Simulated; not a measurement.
# BN, B71N72 defect cell: relaxing cell and atoms, relaxing the atoms and single point, part 3 of 3

The task, for BN, B71N72 defect cell: 4 runs in a chain (relaxing cell and atoms, relaxing the atoms and single point).

DFT PBE+D3(BJ), scalar-relativistic, plane waves, PAW, and further levels as typed in the inputs. Earlier steps stand in the parts before.

### 4 Relaxing the atoms

The COD entry's cell or inner coordinates are ideal or old and differ from later refinements, so a difference from it is no clean test against experiment.

It takes the final geometry of step 3.

File input.yaml:

```yaml
crystal:
  lattice:
    - [14.9871895255, 0.0, 0.0]
    - [-7.4935947628, 12.9792868604, 0.0]
    - [0.0, 0.0, 6.0772272664]
  atoms:
    - { symbol: B, position: [0.055232851, 0.2760760089, 0.25] }
    - { symbol: B, position: [0.0556404267, 0.4442212933, 0.25] }
    - { symbol: B, position: [0.055654299, 0.6111604828, 0.25] }
    - { symbol: B, position: [0.0556404267, 0.7780858, 0.25] }
    - { symbol: B, position: [0.055232851, 0.9458235088, 0.25] }
    - { symbol: B, position: [0.2208366978, 0.1114274567, 0.25] }
    - { symbol: B, position: [0.2208366978, 0.2760759077, 0.25] }
    - { symbol: B, position: [0.2220310311, 0.4440686437, 0.25] }
    - { symbol: B, position: [0.2222615796, 0.6110616284, 0.25] }
    - { symbol: B, position: [0.2222615796, 0.7778666179, 0.25] }
    - { symbol: B, position: [0.2220310311, 0.9446290541, 0.25] }
    - { symbol: B, position: [0.3885741134, 0.1110195956, 0.25] }
    - { symbol: B, position: [0.3886252195, 0.2776459431, 0.25] }
    - { symbol: B, position: [0.3885741134, 0.4442211845, 0.25] }
    - { symbol: B, position: [0.388793165, 0.6110615097, 0.25] }
    - { symbol: B, position: [0.3888841764, 0.7777754215, 0.25] }
    - { symbol: B, position: [0.388793165, 0.9443983219, 0.25] }
    - { symbol: B, position: [0.5554991925, 0.1110056936, 0.25] }
    - { symbol: B, position: [0.5554306025, 0.277676377, 0.25] }
    - { symbol: B, position: [0.5554306025, 0.4444208922, 0.25] }
    - { symbol: B, position: [0.5554991925, 0.6111601656, 0.25] }
    - { symbol: B, position: [0.5555977873, 0.7778662846, 0.25] }
    - { symbol: B, position: [0.5555977873, 0.9443981693, 0.25] }
    - { symbol: B, position: [0.7224379728, 0.1110194393, 0.25] }
    - { symbol: B, position: [0.7222389923, 0.2776763513, 0.25] }
    - { symbol: B, position: [0.7222177704, 0.4444422185, 0.25] }
    - { symbol: B, position: [0.7222389923, 0.6112293077, 0.25] }
    - { symbol: B, position: [0.7224379728, 0.7780852002, 0.25] }
    - { symbol: B, position: [0.722590437, 0.9446285518, 0.25] }
    - { symbol: B, position: [0.8905826842, 0.1114273743, 0.25] }
    - { symbol: B, position: [0.8890141696, 0.2776458871, 0.25] }
    - { symbol: B, position: [0.8889836402, 0.4444209424, 0.25] }
    - { symbol: B, position: [0.8889836402, 0.6112293645, 0.25] }
    - { symbol: B, position: [0.8890141696, 0.7780349492, 0.25] }
    - { symbol: B, position: [0.8905826842, 0.9458219766, 0.25] }
    - { symbol: B, position: [0.1108141612, 0.0558593677, 0.75] }
    - { symbol: B, position: [0.1108141612, 0.2216214602, 0.75] }
    - { symbol: B, position: [0.1108734909, 0.3884060786, 0.75] }
    - { symbol: B, position: [0.1109822443, 0.5553766202, 0.75] }
    - { symbol: B, position: [0.1109822443, 0.7222722908, 0.75] }
    - { symbol: B, position: [0.1108734909, 0.8891340791, 0.75] }
    - { symbol: B, position: [0.2775390313, 0.0557999254, 0.75] }
    - { symbol: B, position: [0.2775384464, 0.2221025565, 0.75] }
    - { symbol: B, position: [0.2775390313, 0.3884057726, 0.75] }
    - { symbol: B, position: [0.2776204267, 0.5552339703, 0.75] }
    - { symbol: B, position: [0.2776921021, 0.7221793844, 0.75] }
    - { symbol: B, position: [0.2776204267, 0.8890531231, 0.75] }
    - { symbol: B, position: [0.4444011202, 0.0556914508, 0.75] }
    - { symbol: B, position: [0.4443905902, 0.2222922735, 0.75] }
    - { symbol: B, position: [0.4443905902, 0.3887649834, 0.75] }
    - { symbol: B, position: [0.4444011202, 0.5553763361, 0.75] }
    - { symbol: B, position: [0.4444940438, 0.7221792813, 0.75] }
    - { symbol: B, position: [0.4444940438, 0.8889814292, 0.75] }
    - { symbol: B, position: [0.6112967771, 0.0556913546, 0.75] }
    - { symbol: B, position: [0.6111525563, 0.2222978197, 0.75] }
    - { symbol: B, position: [0.6111215683, 0.3888941175, 0.75] }
    - { symbol: B, position: [0.6111525563, 0.5555214033, 0.75] }
    - { symbol: B, position: [0.6112967771, 0.7222720892, 0.75] }
    - { symbol: B, position: [0.6114391407, 0.8890529037, 0.75] }
    - { symbol: B, position: [0.7782672645, 0.055799729, 0.75] }
    - { symbol: B, position: [0.7779088762, 0.2222920155, 0.75] }
    - { symbol: B, position: [0.7777798103, 0.3888939618, 0.75] }
    - { symbol: B, position: [0.7777798103, 0.5555525152, 0.75] }
    - { symbol: B, position: [0.7779088762, 0.7222835274, 0.75] }
    - { symbol: B, position: [0.7782672645, 0.8891342021, 0.75] }
    - { symbol: B, position: [0.9450522232, 0.0558594449, 0.75] }
    - { symbol: B, position: [0.9445711606, 0.2221026137, 0.75] }
    - { symbol: B, position: [0.944381499, 0.3887648785, 0.75] }
    - { symbol: B, position: [0.9443759288, 0.5555212978, 0.75] }
    - { symbol: B, position: [0.944381499, 0.7222832871, 0.75] }
    - { symbol: B, position: [0.9445711606, 0.8891352135, 0.75] }
    - { symbol: "N", position: [0.0555600615, 0.1111133641, 0.75] }
    - { symbol: "N", position: [0.0554068465, 0.2778102731, 0.75] }
    - { symbol: "N", position: [0.0554595189, 0.444453264, 0.75] }
    - { symbol: "N", position: [0.0554975864, 0.6110821265, 0.75] }
    - { symbol: "N", position: [0.0554595189, 0.7776729215, 0.75] }
    - { symbol: "N", position: [0.0554068465, 0.9442632401, 0.75] }
    - { symbol: "N", position: [0.2224098318, 0.1112663713, 0.75] }
    - { symbol: "N", position: [0.2224098318, 0.2778101272, 0.75] }
    - { symbol: "N", position: [0.222197953, 0.4443891962, 0.75] }
    - { symbol: "N", position: [0.2221887541, 0.6110811199, 0.75] }
    - { symbol: "N", position: [0.2221887541, 0.7777743009, 0.75] }
    - { symbol: "N", position: [0.222197953, 0.9444754235, 0.75] }
    - { symbol: "N", position: [0.3890003791, 0.1112140924, 0.75] }
    - { symbol: "N", position: [0.3891516064, 0.2779091365, 0.75] }
    - { symbol: "N", position: [0.3890003791, 0.4444529534, 0.75] }
    - { symbol: "N", position: [0.3888992015, 0.6110810176, 0.75] }
    - { symbol: "N", position: [0.3888934374, 0.777780052, 0.75] }
    - { symbol: "N", position: [0.3888992015, 0.9444848506, 0.75] }
    - { symbol: "N", position: [0.5555913435, 0.111176088, 0.75] }
    - { symbol: "N", position: [0.5556784216, 0.2778591377, 0.75] }
    - { symbol: "N", position: [0.5556784216, 0.4444859505, 0.75] }
    - { symbol: "N", position: [0.5555913435, 0.6110819222, 0.75] }
    - { symbol: "N", position: [0.5555922997, 0.7777741747, 0.75] }
    - { symbol: "N", position: [0.5555922997, 0.9444847917, 0.75] }
    - { symbol: "N", position: [0.7222201649, 0.111213891, 0.75] }
    - { symbol: "N", position: [0.7221879297, 0.2778589574, 0.75] }
    - { symbol: "N", position: [0.7222270812, 0.4444468739, 0.75] }
    - { symbol: "N", position: [0.7221879297, 0.610995639, 0.75] }
    - { symbol: "N", position: [0.7222201649, 0.7776729405, 0.75] }
    - { symbol: "N", position: [0.7222839842, 0.9444753254, 0.75] }
    - { symbol: "N", position: [0.8888633479, 0.1112665417, 0.75] }
    - { symbol: "N", position: [0.888764601, 0.2779091178, 0.75] }
    - { symbol: "N", position: [0.888814697, 0.4444858701, 0.75] }
    - { symbol: "N", position: [0.888814697, 0.6109954935, 0.75] }
    - { symbol: "N", position: [0.888764601, 0.7775221499, 0.75] }
    - { symbol: "N", position: [0.8888633479, 0.9442634729, 0.75] }
    - { symbol: "N", position: [0.1135204886, 0.0531403396, 0.25], spin: 0.666667 }
    - { symbol: "N", position: [0.1135204886, 0.2270468157, 0.25], spin: 0.666667 }
    - { symbol: "N", position: [0.1111855227, 0.3892770674, 0.25] }
    - { symbol: "N", position: [0.1112010715, 0.5556780837, 0.25] }
    - { symbol: "N", position: [0.1112010715, 0.7221896545, 0.25] }
    - { symbol: "N", position: [0.1111855227, 0.8885751219, 0.25] }
    - { symbol: "N", position: [0.278085016, 0.0554745578, 0.25] }
    - { symbol: "N", position: [0.2786453016, 0.2226559841, 0.25] }
    - { symbol: "N", position: [0.278085016, 0.3892771249, 0.25] }
    - { symbol: "N", position: [0.2778519575, 0.5557107309, 0.25] }
    - { symbol: "N", position: [0.2778319583, 0.7222493125, 0.25] }
    - { symbol: "N", position: [0.2778519575, 0.8888078933, 0.25] }
    - { symbol: "N", position: [0.4444701442, 0.055458868, 0.25] }
    - { symbol: "N", position: [0.444670616, 0.2222648019, 0.25] }
    - { symbol: "N", position: [0.444670616, 0.3890724808, 0.25] }
    - { symbol: "N", position: [0.4444701442, 0.5556779429, 0.25] }
    - { symbol: "N", position: [0.4444101781, 0.7222491663, 0.25] }
    - { symbol: "N", position: [0.4444101781, 0.8888276785, 0.25] }
    - { symbol: "N", position: [0.6109813191, 0.0554587538, 0.25] }
    - { symbol: "N", position: [0.6110902169, 0.2221871543, 0.25] }
    - { symbol: "N", position: [0.6111520996, 0.3889093831, 0.25] }
    - { symbol: "N", position: [0.6110902169, 0.5555697292, 0.25] }
    - { symbol: "N", position: [0.6109813191, 0.722189232, 0.25] }
    - { symbol: "N", position: [0.6109483875, 0.8888075271, 0.25] }
    - { symbol: "N", position: [0.7773816813, 0.0554741228, 0.25] }
    - { symbol: "N", position: [0.7775875094, 0.2222647113, 0.25] }
    - { symbol: "N", position: [0.7777506931, 0.3889093676, 0.25] }
    - { symbol: "N", position: [0.7777506931, 0.5555079922, 0.25] }
    - { symbol: "N", position: [0.7775875094, 0.7219894648, 0.25] }
    - { symbol: "N", position: [0.7773816813, 0.8885742252, 0.25] }
    - { symbol: "N", position: [0.939610296, 0.0531384813, 0.25], spin: 0.666666 }
    - { symbol: "N", position: [0.9440042522, 0.2226557612, 0.25] }
    - { symbol: "N", position: [0.9443953054, 0.3890724463, 0.25] }
    - { symbol: "N", position: [0.9444728908, 0.5555697787, 0.25] }
    - { symbol: "N", position: [0.9443953054, 0.7219895258, 0.25] }
    - { symbol: "N", position: [0.9440042522, 0.8880151576, 0.25] }
magnetization:
  spin_polarized: true
total_charge: -1
scf:
  occupations:
    method: explicit
    values: { up: [[1, 1, 1]], down: [[0, 0.5, 0.5]] }
  n_extra_bands: 6
output:
  forces: true
  stress: false
  eigenvalues: true
kpoints:
  mp_grid: { grid: [1, 1, 1] }
hamiltonian:
  xc: pbe
  dispersion: d3bj
relax:
  f_tol: 0.01
  max_steps: 60
```

Launch:

```bash
> dft run input.yaml --threads 8 --pin off --max-ram 20480MiB --backend cpu --events-out ev --progress --plain --runs-dir out
```

Log:

```text
Warning: RAYON_NUM_THREADS=8 ignored (pool sized by the plan → 8); use --threads N
scf.n_extra_bands = 6 over 288 filled bands (N_el = 574.0): the run solves 294 bands
Engine: dft, aarch64-unknown-linux-gnu
Pseudopotentials: kind: paw
Pseudopotential: B, paw, valence charge 3, recommended cutoff 420 eV (normal), B.paw
Pseudopotential: N, paw, valence charge 5, recommended cutoff 420 eV (normal), N.paw
Functional definition: PBE
  parameter kappa = 0.804
  parameter beta = 0.06672455060314922
  exchange = pbe_x(kappa = kappa, mu = beta*pi^2/3)
  correlation = pbe_c(beta = beta)
Crystal: 143 atoms, lattice volume = 1182.161 Å³
Basis set: ecut = 420 eV, 23019 PW (Γ), exchange–correlation on 216×216×90 points (8 copies of the dense FFT grid, shifted against one another)
Bands: 294, of which v1, the nominal top of the filled ones, is band 287 counted from 1 (286 counted from 0)
Symmetry: 4 space group operations
Space group: Amm2 (ITA 38), of the structure as read, at distance tolerance 1.1e-4 Å
Magnetic group: BNS 38.187 (UNI 285), of the structure as read, at distance tolerance 1.1e-4 Å
k-points: 1
Non-local potential: B, projectors of the file, l = 0: 2, l = 1: 2, l = 2: 1
Non-local potential: N, projectors of the file, l = 0: 2, l = 1: 2, l = 2: 1
PAW form: soft (Blöchl's): semilocal exchange-correlation on the pseudo side does not see the compensation charge
PAW one-centre angular grid: B, 110 points (default); XC on 64 Gauss nodes
PAW one-centre angular grid: N, 110 points (default); XC on 64 Gauss nodes
Starting moments: Σ|m| = 2 μB on 3 of 143 sites
Initial wavefunctions: pseudopotential atomic-orbital guess
Functional: x = pbe(κ = 0.804, μ = 0.2195149727645171), c = pbe(β = 0.06672455060314922)
SCF iter   1: F=—  HF=-38986.349352 eV  |F-HF|=—  |Δ(HF+E_count)|=         —  Δρ=7.61e-2 (↑7.61e-2 ↓7.61e-2)  dr2=2.62e2  dr2_m=1.35e-1  M=2.000 μB ∫|m|=2.032 μB  β_m=0.30  ethr=3.10e-3  ⟨swp⟩=6.0  Hψ=2928  notcnv=0
preconditioner: auto → Resta (q_TF=auto, 2.419 Å⁻¹)  ε∞=4.9  [insulator: Δε(μ)=3.791 eV  Ē_g=13.179 eV  n_scr=268 (ndim 8)  ℏωp=25.9 eV  f_vac=0.000  ε∞_Penn≈4.9]
spin=Collinear: Resta preconditioning applied to the charge; magnetization (m = ρ↑ − ρ↓) channel mixes plain (no charge-response kernel on spin).
SCF iter   2: F=—  HF=-38927.829752 eV  |F-HF|=—  |Δ(HF+E_count)|=    5.85e1  Δρ=4.61e-2 (↑4.58e-2 ↓4.61e-2)  dr2=9.70e1  dr2_m=1.17e-1  M=2.000 μB ∫|m|=2.105 μB  β_m=0.30  ethr=3.10e-3  ⟨swp⟩=2.0  Hψ=1356  notcnv=0
SCF iter   3: F=—  HF=-38897.427773 eV  |F-HF|=—  |Δ(HF+E_count)|=    3.04e1  Δρ=2.29e-2 (↑2.05e-2 ↓2.29e-2)  dr2=1.77e1  dr2_m=2.41e-1  M=2.000 μB ∫|m|=2.248 μB  β_m=0.30  ethr=3.10e-3  ⟨swp⟩=3.5  Hψ=1189  notcnv=0
SCF iter   4: F=—  HF=-38894.279180 eV  |F-HF|=—  |Δ(HF+E_count)|=    3.15e0  Δρ=1.45e-2 (↑1.26e-2 ↓1.45e-2)  dr2=7.37e0  dr2_m=1.20e-1  M=2.000 μB ∫|m|=2.119 μB  β_m=0.30  ethr=3.09e-3  ⟨swp⟩=6.0  Hψ=1616  notcnv=0
SCF iter   5: F=—  HF=-38892.823685 eV  |F-HF|=—  |Δ(HF+E_count)|=    1.46e0  Δρ=6.90e-3 (↑3.92e-3 ↓6.90e-3)  dr2=1.63e0  dr2_m=6.48e-2  M=2.000 μB ∫|m|=2.124 μB  β_m=0.30  ethr=1.28e-3  ⟨swp⟩=3.0  Hψ=1266  notcnv=0
SCF iter   6: F=—  HF=-38892.808212 eV  |F-HF|=—  |Δ(HF+E_count)|=   1.55e-2  Δρ=5.03e-3 (↑3.06e-3 ↓5.03e-3)  dr2=9.24e-1  dr2_m=3.52e-2  M=2.000 μB ∫|m|=2.118 μB  β_m=0.30  ethr=2.83e-4  ⟨swp⟩=2.0  Hψ=714  notcnv=0
Mixer restart at iter 6: flushing history
spin-set hold released at iteration 6 (site moments contracting): the magnetisation degrees of freedom join the quasi-Newton model from the next iteration; the mixer history was flushed
SCF iter   7: F=—  HF=-38892.873920 eV  |F-HF|=—  |Δ(HF+E_count)|=   6.57e-2  Δρ=9.80e-3 (↑2.28e-3 ↓9.80e-3)  dr2=2.38e0  dr2_m=2.57e-1  M=2.000 μB ∫|m|=2.189 μB  β_m=0.15  ethr=1.61e-4  ⟨swp⟩=3.0  Hψ=1039  notcnv=0  recentre
SCF iter   8: F=—  HF=-38892.834740 eV  |F-HF|=—  |Δ(HF+E_count)|=   3.92e-2  Δρ=4.60e-3 (↑2.50e-3 ↓4.60e-3)  dr2=7.47e-1  dr2_m=3.32e-2  M=2.000 μB ∫|m|=2.124 μB  β_m=0.03  ethr=1.61e-4  ⟨swp⟩=2.0  Hψ=1217  notcnv=0
SCF iter   9: F=—  HF=-38892.824653 eV  |F-HF|=—  |Δ(HF+E_count)|=   1.01e-2  Δρ=4.07e-3 (↑2.22e-3 ↓4.07e-3)  dr2=5.15e-1  dr2_m=2.80e-2  M=2.000 μB ∫|m|=2.136 μB  β_m=0.07  ethr=1.30e-4  ⟨swp⟩=2.0  Hψ=590  notcnv=0
[... 81 lines left out ...]
SCF iter  91: F=—  HF=-38892.954866 eV  |F-HF|=—  |Δ(HF+E_count)|=   1.21e-3  Δρ=3.70e-3 (↑1.99e-5 ↓3.70e-3)  dr2=3.40e-1  dr2_m=3.70e-2  M=2.000 μB ∫|m|=2.180 μB  β_m=0.00  ethr=1.28e-5  ⟨swp⟩=1.0  Hψ=588  notcnv=0
SCF iter  92: F=—  HF=-38892.955024 eV  |F-HF|=—  |Δ(HF+E_count)|=   1.58e-4  Δρ=4.20e-3 (↑1.80e-5 ↓4.20e-3)  dr2=4.63e-1  dr2_m=4.75e-2  M=2.000 μB ∫|m|=2.166 μB  β_m=0.00  ethr=1.28e-5  ⟨swp⟩=1.0  Hψ=588  notcnv=0
SCF iter  93: F=—  HF=-38892.954949 eV  |F-HF|=—  |Δ(HF+E_count)|=   7.54e-5  Δρ=4.19e-3 (↑1.79e-5 ↓4.19e-3)  dr2=4.63e-1  dr2_m=4.75e-2  M=2.000 μB ∫|m|=2.166 μB  β_m=0.00  ethr=1.28e-5  ⟨swp⟩=1.0  Hψ=588  notcnv=0
SCF iter  94: F=—  HF=-38892.955032 eV  |F-HF|=—  |Δ(HF+E_count)|=   8.36e-5  Δρ=4.19e-3 (↑1.79e-5 ↓4.19e-3)  dr2=4.63e-1  dr2_m=4.75e-2  M=2.000 μB ∫|m|=2.166 μB  β_m=0.00  ethr=1.28e-5  ⟨swp⟩=1.0  Hψ=588  notcnv=0
SCF iter  95: F=—  HF=-38892.955340 eV  |F-HF|=—  |Δ(HF+E_count)|=   3.08e-4  Δρ=7.65e-3 (↑2.16e-5 ↓7.65e-3)  dr2=1.55e0  dr2_m=1.59e-1  M=2.000 μB ∫|m|=2.204 μB  β_m=0.00  ethr=1.28e-5  ⟨swp⟩=1.0  Hψ=588  notcnv=0  recentre
SCF iter  96: F=—  HF=-38892.955006 eV  |F-HF|=—  |Δ(HF+E_count)|=   3.35e-4  Δρ=7.66e-3 (↑1.88e-5 ↓7.66e-3)  dr2=1.56e0  dr2_m=1.59e-1  M=2.000 μB ∫|m|=2.204 μB  β_m=0.00  ethr=1.28e-5  ⟨swp⟩=1.0  Hψ=588  notcnv=0
SCF iter  97: F=—  HF=-38892.954838 eV  |F-HF|=—  |Δ(HF+E_count)|=   1.68e-4  Δρ=4.19e-3 (↑1.74e-5 ↓4.19e-3)  dr2=4.62e-1  dr2_m=4.75e-2  M=2.000 μB ∫|m|=2.166 μB  β_m=0.00  ethr=1.28e-5  ⟨swp⟩=1.0  Hψ=588  notcnv=0
SCF iter  98: F=—  HF=-38892.955063 eV  |F-HF|=—  |Δ(HF+E_count)|=   2.25e-4  Δρ=4.19e-3 (↑1.86e-5 ↓4.19e-3)  dr2=4.62e-1  dr2_m=4.75e-2  M=2.000 μB ∫|m|=2.166 μB  β_m=0.00  ethr=1.28e-5  ⟨swp⟩=2.0  Hψ=1690  notcnv=0
SCF iter  99: F=—  HF=-38892.955162 eV  |F-HF|=—  |Δ(HF+E_count)|=   9.98e-5  Δρ=7.67e-3 (↑1.97e-5 ↓7.67e-3)  dr2=1.56e0  dr2_m=1.60e-1  M=2.000 μB ∫|m|=2.205 μB  β_m=0.00  ethr=1.28e-5  ⟨swp⟩=1.0  Hψ=1184  notcnv=0  recentre
SCF iter 100: F=—  HF=-38892.956054 eV  |F-HF|=—  |Δ(HF+E_count)|=   8.91e-4  Δρ=3.92e-3 (↑6.68e-5 ↓3.92e-3)  dr2=3.86e-1  dr2_m=4.13e-2  M=2.000 μB ∫|m|=2.177 μB  β_m=0.00  ethr=1.28e-5  ⟨swp⟩=6.0  Hψ=2780  notcnv=0
Error: did not converge after 100 iterations: dr2 = 3.86e-1 (threshold 2.50e-6), under the density mixer `msr1`, which `scf.mixing.algorithm: auto` chose by the deck's other keys (type `scf.mixing.algorithm: msr1` to keep it); raise `scf.max_iter`, which need not help a stalled SCF, or adjust the mixing (`scf.mixing`) or, under a smearing, its width (`scf.occupations.width`, in either direction: another width is another result); this SCF holds its density and magnetisation to the symmetry operations that it keeps, and cannot end on a state that breaks one of them: if the state sought breaks one, re-run with `crystal.symmetry.detect: false`, without `crystal.symmetry.time_reversal: true`, on a non-collinear deck whose state breaks time reversal, with `crystal.symmetry.time_reversal: false` beside it (there exact exchange or a DFT+U term alone can polarise the run; a magnetic state wants starting moments), where the deck allows it (that run may end on another state, and need not converge either); this run sums exchange and correlation on more points than the dense box has (`basis.xc_grid`), where a deck that converges on the dense box may not converge: try another level (where the key is left out runs that use forces, runs that use the stress, dielectric runs by a finite field, finite-displacement phonons, runs of phonons.displacement_patterns under a GGA or a meta-GGA, phonons by method: dfpt, dielectric runs by the response, runs on support functions, runs on PAW files under a meta-GGA or a hybrid on one, runs at kind: all_electron or under a hybrid on a GGA, runs under a text's formulas of a gradient, and runs on PAW files that evaluate rPW86 or Becke's exchange or LYP's correlation can take a finer level, which can go by the root key accuracy; a number is taken as typed), or, where it is served, `1`, the dense box, on which forces and the stress change with where the atoms sit on the grid; a lower level also moves a field's Born charges, by the response (dielectric, § Limitations, in the input reference) or by a finite field; under a meta-GGA, try another mixer (`scf.mixing.algorithm: anderson` or `broyden`); mind that the stability of the state on which such a run converges can go unchecked at the default of `scf.lower_state_search`; see `basis.xc_grid`, Limitations — the other mixer that `auto` picks from is left to try (`scf.mixing.algorithm: broyden`); it can need more iterations, either can converge an SCF that the other leaves open, and the two can end on different states; the input reference at `scf.mixing.algorithm` says more, and from which start to try it
```

Run time: 1.9 min. Hardware: 8 threads of Arm Neoverse N1, shared host; peak memory 2.5 GiB.

The run did not reach its result, so its numbers are not used.

### 5 Single point: HSE06

It takes the final geometry of step 3.

Edit input.yaml of step 4 so:

```diff
@@ -153,5 +153,3 @@
 scf:
-  occupations:
-    method: explicit
-    values: { up: [[1, 1, 1]], down: [[0, 0.5, 0.5]] }
+  occupations: { method: explicit, values: { up: [[1, 1, 1]], down: [[1, 0, 0]] } }
   n_extra_bands: 6
@@ -164,6 +162,2 @@
 hamiltonian:
-  xc: pbe
-  dispersion: d3bj
-relax:
-  f_tol: 0.01
-  max_steps: 60
+  xc: hse06
```

Launch:

```bash
> dft run input.yaml --threads 8 --pin off --max-ram 20480MiB --backend cpu --events-out ev --progress --plain --runs-dir out
```

Log, cut to the lines that bear on the results:

```text
Warning: RAYON_NUM_THREADS=8 ignored (pool sized by the plan → 8); use --threads N
scf.n_extra_bands = 6 over 288 filled bands (N_el = 574.0): the run solves 294 bands
[...]
[... 3 set-up lines as earlier in the session ...]
Functional definition: HSE06
[...]
Fermi energy:    5.448393 eV
[...]
--- Forces (eV/Å), atoms counted from 1 ---
  atom   1  B     -0.05032873     0.07482082     0.00000000
  atom   2  B      0.04091324     0.00104004    -0.00000000
  atom   3  B      0.01833222     0.01058411    -0.00000000
  atom   4  B      0.02135733     0.03491189    -0.00000000
  atom   5  B      0.03963236    -0.08099637    -0.00000000
  atom   6  B      0.09021208     0.00621196    -0.00000000
  atom   7  B      0.05048576     0.07501998    -0.00000000
  atom   8  B     -0.00001487    -0.01267058     0.00000000
[...]
--- Band table (eV) ---
[...]
```

It took 8.1 min on 8 threads of Arm Neoverse N1, shared host; peak memory 4.3 GiB.

### 6 The runs side by side

The summary covers parts 1 to 3.

```
step              system       level   k mesh  energy (eV)  gap on the mesh (eV)  moment (μB/cell)  largest site moment (μB)     time
   2                  BN  PBE+D3(BJ)  12×12×4    -1085.339                  4.12              0.00                      0.00    5.9 s
   3  B71N72 defect cell  PBE+D3(BJ)    1×1×1   -38894.573                  1.60              2.00                      0.32     93 s
   5  B71N72 defect cell       HSE06    1×1×1   -38880.559                  3.22              2.00                      0.34  8.1 min
```

Totals of different systems or levels have different zeros; only balanced differences at one level mean anything.

The magnetic state reached may not be the lowest one.
